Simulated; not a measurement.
# C₃H₉ClTi: single points with varied inputs

Aim: run C₃H₉ClTi under a spread of inputs, and see what each costs and gives.

Program: an electronic-structure code, Gaussian basis. Level of theory: the settings change from run to run. These are calculated values, not measurements.

### 1 The molecule

The structure was relaxed beforehand with PBE0-D4 in a triple-zeta def2 set.

SMILES `[CH3][Ti]([CH3])([CH3])[Cl]`, 14 atoms, charge 0, spin multiplicity 1.

Atoms are counted from 1 here; the program's logs count them from 0.

Bond lengths: C1–Ti2 2.049 Å, C1–H6 1.095 Å, C1–H7 1.096 Å, C1–H8 1.095 Å, Ti2–C3 2.049 Å, Ti2–C4 2.049 Å, Ti2–Cl5 2.209 Å, C3–H9 1.095 Å, C3–H10 1.096 Å, C3–H11 1.095 Å, C4–H12 1.096 Å, C4–H13 1.095 Å, C4–H14 1.095 Å. Angles: Ti2–C1–H6 110.5°, Ti2–C1–H7 109.3°, Ti2–C1–H8 109.7°, H6–C1–H7 109.2°, H6–C1–H8 109.0°, H7–C1–H8 109.1°, C1–Ti2–C3 106.9°, C1–Ti2–C4 106.9°, C1–Ti2–Cl5 111.9°, C3–Ti2–C4 106.9°, C3–Ti2–Cl5 111.9°, C4–Ti2–Cl5 111.9°, Ti2–C3–H9 109.7°, Ti2–C3–H10 109.3°, Ti2–C3–H11 110.5°, H9–C3–H10 109.1°, H9–C3–H11 109.0°, H10–C3–H11 109.2° and more.

### 2 PBE0/def2-TZVPP

Options: atoms shaken by 0.15 Å.

Contents of in.yaml:

```yaml
crystal:
  periodic: [false, false, false]
  atoms:
    - {symbol: C, position_ang: [-1.893910, 0.589786, -0.147978]}
    - {symbol: Ti, position_ang: [-0.056581, 0.244887, -0.603058]}
    - {symbol: C, position_ang: [1.123926, 0.772466, 1.012308]}
    - {symbol: C, position_ang: [0.558059, -1.586657, -0.937832]}
    - {symbol: Cl, position_ang: [1.069589, 1.449174, -2.280715]}
    - {symbol: H, position_ang: [-2.204937, 0.433355, -1.392565]}
    - {symbol: H, position_ang: [-2.369153, -0.234901, 0.523072]}
    - {symbol: H, position_ang: [-2.008266, 1.733001, 0.432671]}
    - {symbol: H, position_ang: [2.471993, 0.145641, 1.240407]}
    - {symbol: H, position_ang: [0.776112, 0.039910, 2.290403]}
    - {symbol: H, position_ang: [1.049200, 1.889372, 1.560299]}
    - {symbol: H, position_ang: [0.184177, -2.089349, 0.078141]}
    - {symbol: H, position_ang: [1.452407, -2.173816, -1.076862]}
    - {symbol: H, position_ang: [-0.252800, -2.035274, -1.623915]}
basis:
  gaussian: {orbitals: def2-TZVPP}
hamiltonian: {xc: {name: PBE0}}
output: {forces: true}
```

The run is started by

```bash
$ dft run in.yaml --threads 4 --pin off --events-out ev --progress --plain --max-ram 11315MiB
```

What it wrote:

```text
Functional definition: PBE0
  name "PBE0"
  cite "Adamo & Barone, J. Chem. Phys. 110, 6158 (1999) doi:10.1063/1.478522"
  cite "Perdew, Burke & Ernzerhof, Phys. Rev. Lett. 77, 3865 (1996) doi:10.1103/PhysRevLett.77.3865"
  parent pbe
  parameter a = 0.25
  parameter kappa = 0.804
  parameter beta = 0.06672455060314922
  exchange = (1 - a)*pbe_x(kappa = kappa, mu = beta*pi^2/3) + a*exact_x
  correlation = pbe_c(beta = beta)
1908 factors; their error is unknown
mean field evaluation 1: about -38864.6816 eV, gradient 8.0e1 eV
mean field evaluation 2: about -38838.3415 eV, gradient 1.3e2 eV
mean field evaluation 4: about -38878.7794 eV, gradient 2.0e1 eV
mean field evaluation 8: about -38879.7008 eV, gradient 1.6e-1 eV
mean field evaluation 16: about -38879.8386 eV, gradient 1.2e-2 eV
mean field -38879.83863847 eV, -1428.8077162627 hartree, gradient 1.7e-5 eV, S^2 0.000000; 0 other end points of the search recorded, 0 dependent functions left out
the calculation of the forces begins
reference -38879.83867847 eV, -1428.8077177326 hartree; 33, 33 occupied and 292, 292 virtual orbitals, 1908 factors
Total energy: -38879.83867847 eV, -1428.8077177326 hartree
Atom 0 at    -1.893910     0.589786    -0.147978 Å, force    -2.770295     0.962007     0.431834 eV/Å
Atom 1 at    -0.056581     0.244887    -0.603058 Å, force     4.252065     1.550384    -0.887447 eV/Å
Atom 2 at     1.123926     0.772466     1.012308 Å, force     2.459075    -1.334330     6.446233 eV/Å
Atom 3 at     0.558059    -1.586657    -0.937832 Å, force    -2.533695    -3.293450     1.397672 eV/Å
Atom 4 at     1.069589     1.449174    -2.280715 Å, force    -1.048861    -0.561371     0.871649 eV/Å
Atom 5 at    -2.204937     0.433355    -1.392565 Å, force     0.204065     0.917263     3.427740 eV/Å
Atom 6 at    -2.369153    -0.234901     0.523072 Å, force     0.444416     1.480285    -1.368970 eV/Å
Atom 7 at    -2.008266     1.733001     0.432671 Å, force    -0.010273    -3.316026    -2.269103 eV/Å
Atom 8 at     2.471993     0.145641     1.240407 Å, force    -3.945364     2.378574    -1.185412 eV/Å
Atom 9 at     0.776112     0.039910     2.290403 Å, force     0.320400     1.816551    -3.709880 eV/Å
Atom 10 at     1.049200     1.889372     1.560299 Å, force     0.648982    -2.833814    -1.764013 eV/Å
Atom 11 at     0.184177    -2.089349     0.078141 Å, force     0.414400     1.139377    -1.318297 eV/Å
Atom 12 at     1.452407    -2.173816    -1.076862 Å, force     0.609659     0.451689    -0.482575 eV/Å
Atom 13 at    -0.252800    -2.035274    -1.623915 Å, force     0.955425     0.642860     0.410568 eV/Å
Dipole moment:    -0.530641    -0.408268     0.381078 e Å
```

Wall time 13 s (4 threads of Arm Neoverse V1, shared host); peak memory 1.3 GiB.

Largest force 7.027 eV/Å, dipole 3.70 D.

### 3 SVWN5/def2-TZVPD

Contents of in.yaml:

```yaml
crystal:
  periodic: [false, false, false]
  atoms:
    - {symbol: C, position_ang: [-1.790433, 0.658100, -0.068154]}
    - {symbol: Ti, position_ang: [0.194275, 0.321732, -0.450333]}
    - {symbol: C, position_ang: [1.211873, 0.732320, 1.280034]}
    - {symbol: C, position_ang: [0.401189, -1.686365, -0.800973]}
    - {symbol: Cl, position_ang: [0.925372, 1.535285, -2.145781]}
    - {symbol: H, position_ang: [-2.376152, 0.583969, -0.989939]}
    - {symbol: H, position_ang: [-2.151496, -0.086536, 0.650187]}
    - {symbol: H, position_ang: [-1.919686, 1.659198, 0.357116]}
    - {symbol: H, position_ang: [2.232156, 0.340132, 1.209656]}
    - {symbol: H, position_ang: [0.700482, 0.253331, 2.122586]}
    - {symbol: H, position_ang: [1.256206, 1.812499, 1.451681]}
    - {symbol: H, position_ang: [0.202979, -2.237378, 0.125286]}
    - {symbol: H, position_ang: [1.415155, -1.912849, -1.145688]}
    - {symbol: H, position_ang: [-0.315018, -2.002639, -1.566978]}
basis:
  gaussian: {orbitals: def2-TZVPD}
hamiltonian: {xc: {name: SVWN5}}
```

The command is unchanged.

What it wrote:

```text
Functional definition: SVWN5
  name "SVWN5"
  cite "Dirac, Proc. Camb. Phil. Soc. 26, 376 (1930) doi:10.1017/S0305004100016108"
  cite "Slater, Phys. Rev. 81, 385 (1951) doi:10.1103/PhysRev.81.385"
  cite "Vosko, Wilk & Nusair, Can. J. Phys. 58, 1200 (1980) doi:10.1139/p80-159"
  exchange = slater_x
  correlation = vwn5_c
1687 factors; their error is unknown
mean field evaluation 1: about -38739.5654 eV, gradient 1.2e2 eV
mean field evaluation 2: about -38572.5294 eV, gradient 2.3e2 eV
mean field evaluation 4: about -38769.2220 eV, gradient 3.9e1 eV
mean field evaluation 8: about -38772.3756 eV, gradient 4.8e-1 eV
mean field evaluation 16: about -38772.3259 eV, gradient 7.4e-3 eV
mean field -38772.32592752 eV, -1424.8566970100 hartree, gradient 6.5e-5 eV, S^2 0.000000; 0 other end points of the search recorded, 0 dependent functions left out
reference -38772.32599525 eV, -1424.8566994990 hartree; 33, 33 occupied and 253, 253 virtual orbitals, 1687 factors
Total energy: -38772.32599525 eV, -1424.8566994990 hartree
```

Wall time 3 s (4 threads of Arm Neoverse V1, shared host); peak memory 0.47 GiB.

### 4 SPW92/aug-cc-pVDZ

Options: unrestricted orbitals.

in.yaml: that of step 3 with these lines changed.

```diff
@@ -18,3 +18,5 @@
 basis:
-  gaussian: {orbitals: def2-TZVPD}
-hamiltonian: {xc: {name: SVWN5}}
+  gaussian: {orbitals: aug-cc-pVDZ}
+magnetization: {spin_polarized: true, initial_magnetization: 0}
+hamiltonian: {xc: {name: SPW92}}
+output: {forces: true}
```

Same command.

What it wrote:

```text
Functional definition: SPW92
  name "SPW92"
  cite "Dirac, Proc. Camb. Phil. Soc. 26, 376 (1930) doi:10.1017/S0305004100016108"
  cite "Slater, Phys. Rev. 81, 385 (1951) doi:10.1103/PhysRev.81.385"
  cite "Perdew & Wang, Phys. Rev. B 45, 13244 (1992) doi:10.1103/PhysRevB.45.13244"
  exchange = slater_x
  correlation = pw_c
2151 factors; their error is unknown
mean field evaluation 1: about -38729.5576 eV, gradient 9.2e1 eV
mean field evaluation 2: about -38414.2575 eV, gradient 1.9e2 eV
mean field evaluation 4: about -38545.1011 eV, gradient 2.7e2 eV
mean field evaluation 8: about -38770.8111 eV, gradient 1.6e-1 eV
mean field -38770.75814499 eV, -1424.7990820647 hartree, gradient 2.5e-5 eV, S^2 0.000000; 0 other end points of the search recorded, 0 dependent functions left out
the calculation of the forces begins
reference -38770.75825410 eV, -1424.7990860743 hartree; 33, 33 occupied and 203, 203 virtual orbitals, 2151 factors
Total energy: -38770.75825410 eV, -1424.7990860743 hartree
Atom 0 at    -1.790433     0.658100    -0.068154 Å, force     0.775200    -0.116393    -0.174173 eV/Å
Atom 1 at     0.194275     0.321732    -0.450333 Å, force    -0.024937    -0.040943     0.057569 eV/Å
Atom 2 at     1.211873     0.732320     1.280034 Å, force    -0.385971    -0.138207    -0.690542 eV/Å
Atom 3 at     0.401189    -1.686365    -0.800973 Å, force    -0.064972     0.792266     0.113591 eV/Å
Atom 4 at     0.925372     1.535285    -2.145781 Å, force    -0.125910    -0.209098     0.292172 eV/Å
Atom 5 at    -2.376152     0.583969    -0.989939 Å, force    -0.270681    -0.038694    -0.475493 eV/Å
Atom 6 at    -2.151496    -0.086536     0.650187 Å, force    -0.128413    -0.395057     0.359047 eV/Å
Atom 7 at    -1.919686     1.659198     0.357116 Å, force    -0.030469     0.502596     0.207741 eV/Å
Atom 8 at     2.232156     0.340132     1.209656 Å, force     0.500677    -0.205366    -0.067240 eV/Å
Atom 9 at     0.700482     0.253331     2.122586 Å, force    -0.294755    -0.258837     0.384607 eV/Å
Atom 10 at     1.256206     1.812499     1.451681 Å, force     0.011784     0.545265     0.061724 eV/Å
Atom 11 at     0.202979    -2.237378     0.125286 Å, force    -0.107557    -0.225550     0.489052 eV/Å
Atom 12 at     1.415155    -1.912849    -1.145688 Å, force     0.512506    -0.087357    -0.174373 eV/Å
Atom 13 at    -0.315018    -2.002639    -1.566978 Å, force    -0.366502    -0.124625    -0.383683 eV/Å
Dipole moment:    -0.125525    -0.208426     0.291161 e Å
```

Wall time 7 s (4 threads of Arm Neoverse V1, shared host); peak memory 0.49 GiB.

Largest force 0.803 eV/Å, dipole 1.82 D, ⟨S²⟩ 0.000.

### 5 LC-wPBE/STO-3G

Set apart from the defaults: charge -1, multiplicity 2.

in.yaml: that of step 4 with these lines changed.

```diff
@@ -18,5 +18,5 @@
 basis:
-  gaussian: {orbitals: aug-cc-pVDZ}
-magnetization: {spin_polarized: true, initial_magnetization: 0}
-hamiltonian: {xc: {name: SPW92}}
-output: {forces: true}
+  gaussian: {orbitals: STO-3G}
+total_charge: -1
+magnetization: {spin_polarized: true, initial_magnetization: 1}
+hamiltonian: {xc: {name: LC-wPBE}}
```

Launched as before.

What it wrote:

```text
Functional definition: LC-wPBE
  name "LC-wPBE"
  cite "Vydrov & Scuseria, J. Chem. Phys. 125, 234109 (2006) doi:10.1063/1.2409292"
  cite "Heyd & Scuseria, J. Chem. Phys. 120, 7274 (2004) doi:10.1063/1.1668634"
  cite "Ernzerhof & Perdew, J. Chem. Phys. 109, 3313 (1998) doi:10.1063/1.476928"
  cite "Perdew, Burke & Ernzerhof, Phys. Rev. Lett. 77, 3865 (1996) doi:10.1103/PhysRevLett.77.3865"
  parent pbe
  parameter omega = 0.4/bohr
  exchange = pbe_x_sr(omega) + exact_x_lr(omega)
  correlation = pbe_c
677 factors; integrals over basis functions are off by at most 1.0e-4 eV
290 factors; integrals over basis functions are off by at most 2.2e-6 eV
mean field evaluation 1: about -38470.7592 eV, gradient 1.1e1 eV
mean field evaluation 2: about -38471.8407 eV, gradient 3.3e0 eV
mean field evaluation 4: about -38471.9495 eV, gradient 3.1e-1 eV
mean field evaluation 8: about -38471.8315 eV, gradient 1.3e-1 eV
mean field evaluation 16: about -38471.8418 eV, gradient 4.8e-2 eV
mean field evaluation 32: about -38471.8401 eV, gradient 6.0e-2 eV
mean field evaluation 64: about -38471.3749 eV, gradient 2.4e0 eV
mean field -38471.84450600 eV, -1413.8142084427 hartree, gradient 8.2e-6 eV, S^2 0.752316; 12 other end points of the search recorded, 0 dependent functions left out
reference -38471.84450600 eV, -1413.8142084429 hartree; 34, 33 occupied and 17, 18 virtual orbitals, 677 factors
Total energy: -38471.84450600 eV, -1413.8142084429 hartree
```

It took 9.5 s on 4 threads of Arm Neoverse V1, shared host.

⟨S²⟩ 0.752.

(Continued in part 2 of 2.)
